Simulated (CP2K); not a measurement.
# C6H4F2 (1,2-difluorobenzene): a chain of runs

Aim: a geometry optimisation (singlet C6H4F2, PM6), then energy and gradient (doublet [C6H4F2]+, PM6), then a structure relaxation (doublet [C6H4F2]+, PM6), then a geometry optimisation (doublet [C6H4F2]+, PM6), then energy and gradient (singlet C6H4F2, PM6) of C6H4F2. 

The results are computed with CP2K 2026.2.

4 further runs of the same task are left out: 3 that didn't finish, 1 set aside as unsound or not needed.

**Measured values to compare with.**

CRC Handbook of Chemistry and Physics quotes, for the gas at 298.15 K: heat of formation -70.2 kcal/mol.

The results are compared with them further down.

## 1. The system as given

The species is C6H4F2 (12 atoms), meant as a singlet with charge 0. As SMILES, `Fc1ccccc1F`. The coordinates come from a GFN2-xTB relaxation. The run starts from this shape.

Bond lengths: F1–C2 1.344 Å, C2–C3 1.383 Å, C3–C4 1.384 Å, C4–C5 1.384 Å, C5–C6 1.384 Å, C2–C7 1.389 Å, C6–C7 1.383 Å, C7–F8 1.344 Å, C3–H9 1.078 Å, C4–H10 1.079 Å, C5–H11 1.079 Å, C6–H12 1.078 Å. Some angles: F1–C2–C3 119.6°, F1–C2–C7 120.2°, C3–C2–C7 120.2°, C2–C3–C4 119.5°, C3–C4–C5 120.3°, C4–C5–C6 120.3°, C5–C6–C7 119.5°, C2–C7–C6 120.3°, C2–C7–F8 120.2°, C6–C7–F8 119.5°.

## 2. A geometry optimisation at PM6 (run 1)

File calc.inp:

```
&GLOBAL
  PROJECT_NAME calc
  RUN_TYPE GEO_OPT
  PRINT_LEVEL LOW
&END GLOBAL

&MOTION
  &GEO_OPT
    OPTIMIZER LBFGS
    MAX_ITER 100
    MAX_FORCE 4.5E-04
    RMS_FORCE 3.0E-04
  &END GEO_OPT
  &PRINT
    &TRAJECTORY
      &EACH
        GEO_OPT 1
      &END EACH
    &END TRAJECTORY
    &FORCES ON
      &EACH
        GEO_OPT 1
      &END EACH
    &END FORCES
    &RESTART OFF
    &END RESTART
    &RESTART_HISTORY OFF
    &END RESTART_HISTORY
  &END PRINT
&END MOTION

&FORCE_EVAL
  METHOD QUICKSTEP
  &DFT
    CHARGE 0
    MULTIPLICITY 1
    ! Quickstep
    &QS
      METHOD PM6
      EPS_DEFAULT 1.0E-10
      &SE
        &COULOMB
          CUTOFF [angstrom] 50
          RC_RANGE [angstrom] 0
        &END COULOMB
        &EXCHANGE
          CUTOFF [angstrom] 50
          RC_RANGE [angstrom] 0
        &END EXCHANGE
      &END SE
    &END QS
    &POISSON
      PERIODIC NONE
      POISSON_SOLVER ANALYTIC
    &END POISSON
    ! self-consistent field
    &SCF
      SCF_GUESS ATOMIC
      EPS_SCF 1.0E-07
      MAX_SCF 100
      ADDED_MOS 2
      &DIAGONALIZATION
        ALGORITHM STANDARD
      &END DIAGONALIZATION
      &MIXING
        METHOD DIRECT_P_MIXING
        ALPHA 0.4
      &END MIXING
    &END SCF
    ! extra output
    &PRINT
      &MOMENTS
        PERIODIC F
        REFERENCE COM
        MAX_MOMENT 1
      &END MOMENTS
      &MULLIKEN OFF
      &END MULLIKEN
      &HIRSHFELD OFF
      &END HIRSHFELD
    &END PRINT
  &END DFT
  &SUBSYS
    ! box in angstrom
    &CELL
      ABC [angstrom] 11.4 12.4 12.4
      PERIODIC NONE
    &END CELL
    &COORD
      F      0.549610    -1.266810     2.308710
      C      0.281940    -0.626970     1.157580
      C      0.959160     0.539510     0.851460
      C      0.681870     1.196890    -0.334910
      C     -0.265610     0.691690    -1.208840
      C     -0.944990    -0.475380    -0.904180
      C     -0.669150    -1.133460     0.280690
      F     -1.327670    -2.266740     0.578160
      H      1.692040     0.915580     1.547050
      H      1.209770     2.106680    -0.573950
      H     -0.479800     1.205900    -2.132410
      H     -1.687170    -0.886880    -1.569360
    &END COORD
    &TOPOLOGY
      &CENTER_COORDINATES
      &END CENTER_COORDINATES
    &END TOPOLOGY
  &END SUBSYS
&END FORCE_EVAL
```

On the command line:

```bash
$ OMP_NUM_THREADS=1 cp2k.psmp calc.inp > calc.out
```

The log of the run, cut to the lines that bear on the results:

```text
CP2K| version string:                                       CP2K version 2026.2
[...]
 GLOBAL| Method name                                                        CP2K
[...]
 GLOBAL| Run type                                                        GEO_OPT
[...]
                             - Atoms:                                         12
[...]
                             - Spherical basis functions:                     36
[...]
 Number of electrons:                                                         42
[...]
     1 P_Mix/Diag. 0.40E+00    0.0     0.66357450       -53.6228611637 -5.36E+01
[...]
  *** SCF run converged in    23 steps ***
[...]
 ENERGY| Total FORCE_EVAL ( QS ) energy [hartree]            -63.596120114056390
[...]
 OPT| Step number                                                              1
[...]
 OPT| Total energy [hartree]                                      -63.5975385138
[...]
 OPT| Step number                                                              8
[...]
 OPT| Total energy [hartree]                                      -63.5985396256
[...]
 OPT| Step number                                                              9
[...]
    11 DIIS/Diag.  0.25E-07    0.0     0.00000007       -63.5985412006 -1.42E-14
  *** SCF run converged in    11 steps ***
  Core-core repulsion energy [eV]:                           4296.92465945009008
  Core Hamiltonian energy [eV]:                             -2828.99080751867950
  Two-electron integral energy [eV]:                        -6397.07633851482842
  Electronic energy [eV]:                                   -6027.52897677609326
  Total energy [eV]:                                        -1730.60431732600364
  Atomic reference energy [eV]:                              1727.65114836668113
  Heat of formation [kcal/mol]:                               -68.10169943781823
[...]
 ENERGY| Total FORCE_EVAL ( QS ) energy [hartree]            -63.598541200580385
[...]
```

Run time: 1.1 s. Hardware: 1 thread of Intel Xeon 6975P-C (Granite Rapids), shared host; peak memory 0.18 GiB.

The path in brief:

| step | energy from the first frame kept (eV) | largest force (eV/Å) |
| --- | --- | --- |
| 1 | 0.0000 | 0.5139 |
| 2 | -0.0111 | 0.4031 |
| 3 | -0.0233 | 0.2617 |
| 4 | -0.0245 | 0.2649 |
| 5 | -0.0261 | 0.0579 |
| 6 | -0.0264 | 0.0469 |
| 7 | -0.0272 | 0.0530 |
| 8 | -0.0272 | 0.0320 |
| 9 | -0.0273 | 0.0180 |
| 10 | -0.0273 | 0.0180 |

After the run. Bond lengths: F1–C2 1.331 Å, C2–C3 1.397 Å, C3–C4 1.399 Å, C4–C5 1.399 Å, C5–C6 1.399 Å, C2–C7 1.404 Å, C6–C7 1.397 Å, C7–F8 1.331 Å, C3–H9 1.090 Å, C4–H10 1.090 Å, C5–H11 1.090 Å, C6–H12 1.090 Å. Some angles: F1–C2–C3 119.3°, F1–C2–C7 120.0°, C3–C2–C7 120.7°, C2–C3–C4 118.5°, C3–C4–C5 120.8°, C4–C5–C6 120.8°, C5–C6–C7 118.5°, C2–C7–C6 120.7°, C2–C7–F8 120.0°, C6–C7–F8 119.3°.

## 3. The doublet cation: energy and forces at PM6 (run 2)

File job.inp:

```
&GLOBAL
 PROJECT_NAME job
 RUN_TYPE ENERGY_FORCE
 PRINT_LEVEL MEDIUM
&END GLOBAL
&FORCE_EVAL
 METHOD QUICKSTEP
 &DFT
  CHARGE 1
  MULTIPLICITY 2
  UKS T
  &QS
   METHOD PM6
   EPS_DEFAULT 1.0E-10
   &SE
    &COULOMB
     CUTOFF [angstrom] 50
     RC_RANGE [angstrom] 0
    &END COULOMB
    &EXCHANGE
     CUTOFF [angstrom] 50
     RC_RANGE [angstrom] 0
    &END EXCHANGE
   &END SE
  &END QS
  # no periodic images
  &POISSON
   PERIODIC NONE
   POISSON_SOLVER ANALYTIC
  &END POISSON
  # SCF settings
  &SCF
   SCF_GUESS ATOMIC
   EPS_SCF 1.0E-07
   MAX_SCF 80
   ADDED_MOS 8
   &DIAGONALIZATION
    ALGORITHM STANDARD
   &END DIAGONALIZATION
   &MIXING
    METHOD DIRECT_P_MIXING
    ALPHA 0.4
   &END MIXING
  &END SCF
  # extra output
  &PRINT
   &MOMENTS
    PERIODIC F
    REFERENCE COM
    MAX_MOMENT 1
   &END MOMENTS
   &MO ON
    ENERGIES T
    OCCUPATION_NUMBERS T
    NDIGITS 6
    &EACH
     QS_SCF 0
    &END EACH
    ADD_LAST NUMERIC
   &END MO
   &HIRSHFELD OFF
   &END HIRSHFELD
  &END PRINT
 &END DFT
 # structure
 &SUBSYS
  &CELL
   ABC 11.4 12.4 12.5
   PERIODIC NONE
  &END CELL
  &COORD
   F      6.244625     5.008769     8.421851
   C      5.982184     5.645588     7.282640
   C      6.671995     6.822610     6.983986
   C      6.384296     7.479121     5.782171
   C      5.426783     6.968531     4.899095
   C      4.734506     5.789555     5.197262
   C      5.020801     5.133122     6.396238
   F      4.370799     4.010318     6.694626
   H      7.417835     7.220325     7.672805
   H      6.914686     8.398875     5.534981
   H      5.214443     7.492239     3.966883
   H      3.987828     5.391318     4.509662
  &END COORD
  &TOPOLOGY
   &CENTER_COORDINATES
   &END CENTER_COORDINATES
  &END TOPOLOGY
 &END SUBSYS
 &PRINT
  &FORCES ON
  &END FORCES
 &END PRINT
&END FORCE_EVAL
```

On the command line:

```bash
$ OMP_NUM_THREADS=1 cp2k.psmp job.inp > job.out
```

The log of the run, cut to the lines that bear on the results:

```text
CP2K| version string:                                       CP2K version 2026.2
[...]
 GLOBAL| Method name                                                        CP2K
[...]
 GLOBAL| Run type                                                   ENERGY_FORCE
[...]
                             - Atoms:                                         12
[...]
                             - Spherical basis functions:                     36
[...]
 Number of electrons:                                                         21
[...]
  *** SCF run converged in    24 steps ***
  Core-core repulsion energy [eV]:                           4296.92487927366801
  Core Hamiltonian energy [eV]:                             -2782.54208523881971
  Two-electron integral energy [eV]:                        -6470.86032150792562
  Electronic energy [eV]:                                   -6017.97224599278252
  Total energy [eV]:                                        -1721.04736671911451
  Atomic reference energy [eV]:                              1727.65114836668113
  Heat of formation [kcal/mol]:                               152.28683462078405
[...]
 ENERGY| Total FORCE_EVAL ( QS ) energy [hartree]            -63.247329712871093
[...]
```

Run time: 0.92 s. Hardware: 1 thread of Intel Xeon 6975P-C (Granite Rapids), shared host; peak memory 0.19 GiB.

(Continued in part 2 of 3.)
